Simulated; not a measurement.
**Molecular dynamics of NaB3H8**

input.yaml

```yaml
accuracy: low
crystal:
  lattice:
    - [8.150837, 0.0, 0.0]
    - [0.0, 5.75012, 0.0]
    - [0.0, 0.0, 4.684846]
  atoms:
    - { symbol: Na, position: [0.5, 0.549051, 0.590106] }
    - { symbol: Na, position: [0.0, 0.450949, 0.090106] }
    - { symbol: B, position: [0.390875, 0.257246, 0.095847] }
    - { symbol: B, position: [0.609125, 0.257246, 0.095847] }
    - { symbol: B, position: [0.109125, 0.742754, 0.595847] }
    - { symbol: B, position: [0.890875, 0.742754, 0.595847] }
    - { symbol: B, position: [0.5, 0.999857, 0.193287] }
    - { symbol: B, position: [0.0, 0.000143, 0.693287] }
    - { symbol: H, position: [0.335, 0.285973, 0.858863] }
    - { symbol: H, position: [0.665, 0.285973, 0.858863] }
    - { symbol: H, position: [0.165, 0.714027, 0.358863] }
    - { symbol: H, position: [0.835, 0.714027, 0.358863] }
    - { symbol: H, position: [0.329059, 0.380056, 0.276801] }
    - { symbol: H, position: [0.670941, 0.380056, 0.276801] }
    - { symbol: H, position: [0.170941, 0.619944, 0.776801] }
    - { symbol: H, position: [0.829059, 0.619944, 0.776801] }
    - { symbol: H, position: [0.330117, 0.059813, 0.159663] }
    - { symbol: H, position: [0.669883, 0.059813, 0.159663] }
    - { symbol: H, position: [0.169883, 0.940187, 0.659663] }
    - { symbol: H, position: [0.830117, 0.940187, 0.659663] }
    - { symbol: H, position: [0.5, 0.951956, 0.44493] }
    - { symbol: H, position: [0.0, 0.048044, 0.94493] }
    - { symbol: H, position: [0.5, 0.83428, 0.03289] }
    - { symbol: H, position: [0.0, 0.16572, 0.53289] }
basis:
  ecutwfc: 420.0
kpoints:
  mp_grid: { grid: [2, 2, 2] }
hamiltonian:
  xc: pbesol
scf:
  occupations: { method: fermi_dirac, width: 0.05 }
  lower_state_search: "off"
md:
  timestep: 0.5
  n_steps: 340
  ensemble: nve
  temperature: 1000.0
  initial_velocities: maxwell_boltzmann
  seed: 388771
```

Launched with:

```bash
$ dft run input.yaml --threads 1 --pin off --max-ram 3072MiB --backend cpu --events-out ev --progress --plain --runs-dir out
```

It starts from an unrelaxed structure (largest force component 0.21 eV/Å).

Output, in part (step lines):

```
md step     0: t =     0.00 fs  T =  1000.0 K  F+E_penalty+E_count = -4121.88657722 eV  E_kin = 2.972980 eV  conserved = -4118.91359724 eV  (7 SCF iters)
md step     1: t =     0.50 fs  T =   986.8 K  F+E_penalty+E_count = -4121.84685766 eV  E_kin = 2.933653 eV  conserved = -4118.91320504 eV  (7 SCF iters)
md step     2: t =     1.00 fs  T =   944.6 K  F+E_penalty+E_count = -4121.72013786 eV  E_kin = 2.808200 eV  conserved = -4118.91193803 eV  (7 SCF iters)
md step     3: t =     1.50 fs  T =   880.1 K  F+E_penalty+E_count = -4121.52647571 eV  E_kin = 2.616408 eV  conserved = -4118.91006742 eV  (7 SCF iters)
md step     4: t =     2.00 fs  T =   803.0 K  F+E_penalty+E_count = -4121.29541830 eV  E_kin = 2.387431 eV  conserved = -4118.90798692 eV  (7 SCF iters)
md step     5: t =     2.50 fs  T =   724.4 K  F+E_penalty+E_count = -4121.05982463 eV  E_kin = 2.153688 eV  conserved = -4118.90613631 eV  (4 SCF iters)
md step     6: t =     3.00 fs  T =   653.9 K  F+E_penalty+E_count = -4120.84900336 eV  E_kin = 1.944122 eV  conserved = -4118.90488114 eV  (3 SCF iters)
md step     7: t =     3.50 fs  T =   598.3 K  F+E_penalty+E_count = -4120.68302686 eV  E_kin = 1.778630 eV  conserved = -4118.90439716 eV  (3 SCF iters)
[... lines left out ...]
md step   340: t =   170.00 fs  T =   536.4 K  F+E_penalty+E_count = -4120.50355401 eV  E_kin = 1.594714 eV  conserved = -4118.90884030 eV  (7 SCF iters)
```

The steps, from the saved trajectory:

| time (fs) | T (K) | potential energy less start (eV) | conserved less start (meV/atom) |
| --- | --- | --- | --- |
| 0.0 | 1000 | 0.000 | 0.00 |
| 5.5 | 531 | 1.402 | 0.27 |
| 11.0 | 405 | 1.781 | 0.43 |
| 16.5 | 616 | 1.147 | 0.26 |
| 22.0 | 525 | 1.416 | 0.15 |
| 27.5 | 501 | 1.486 | 0.16 |
| 33.0 | 491 | 1.518 | 0.25 |
| 38.5 | 480 | 1.553 | 0.34 |
| 44.0 | 487 | 1.532 | 0.33 |
| 49.5 | 546 | 1.356 | 0.20 |
| 55.0 | 605 | 1.177 | 0.10 |
| 60.5 | 549 | 1.346 | 0.24 |
| 66.0 | 363 | 1.902 | 0.37 |
| 71.5 | 427 | 1.712 | 0.28 |
| 77.0 | 430 | 1.702 | 0.25 |
| 82.5 | 520 | 1.430 | 0.16 |
| 88.0 | 484 | 1.538 | 0.22 |
| 93.5 | 435 | 1.686 | 0.27 |
| 99.0 | 377 | 1.860 | 0.34 |
| 104.5 | 497 | 1.503 | 0.25 |
| 110.0 | 655 | 1.028 | 0.07 |
| 115.5 | 464 | 1.599 | 0.24 |
| 121.0 | 513 | 1.454 | 0.28 |
| 126.5 | 467 | 1.591 | 0.32 |
| 132.0 | 456 | 1.622 | 0.27 |
| 137.5 | 515 | 1.446 | 0.17 |
| 143.0 | 518 | 1.437 | 0.19 |
| 148.5 | 460 | 1.612 | 0.26 |
| 154.0 | 388 | 1.826 | 0.33 |
| 159.5 | 397 | 1.799 | 0.32 |
| 165.0 | 534 | 1.390 | 0.20 |

The run went to its last step. The conserved energy stayed within 0.43 meV per atom of its start (net change 0.2 meV per atom), so the integration is sound. The temperature averaged 0.48 of the 1000 K drawn at the start: a run that starts near a minimum puts about half its kinetic energy into the potential. A run of 0.17 ps of so small a system gives no equilibrium averages. Limits of this set-up: coarse k mesh, low accuracy level.

Mean squared displacements from the first frame to the last, about the centre of mass: Na 0.45 Å², B 0.18 Å², H 0.44 Å².

Last frame:

```xyz
24
Lattice="8.1508 0.0000 0.0000 0.0000 5.7501 0.0000 0.0000 0.0000 4.6848" Properties=species:S:1:pos:R:3
Na 3.732 3.561 3.030
Na -0.268 2.113 0.914
B 3.249 1.536 0.163
B 5.062 1.719 0.254
B 1.080 3.993 2.711
B 7.551 4.344 2.166
B 4.250 6.052 0.860
B 0.205 -0.288 3.153
H 2.845 1.390 3.676
H 5.465 1.756 3.833
H 1.829 4.351 1.781
H 7.638 4.147 0.967
H 2.982 2.745 0.649
H 5.631 2.461 1.012
H 1.327 2.951 3.291
H 6.753 3.499 2.668
H 2.685 0.940 1.076
H 5.490 0.449 0.611
H 1.444 4.938 3.626
H 7.226 5.487 2.399
H 4.277 5.761 2.008
H -0.246 -0.150 4.304
H 4.097 5.023 0.237
H 0.623 0.844 2.969
```

Time of the run: 13 min on 1 thread of Arm Neoverse V1, on a shared host, peak memory 0.47 GiB.
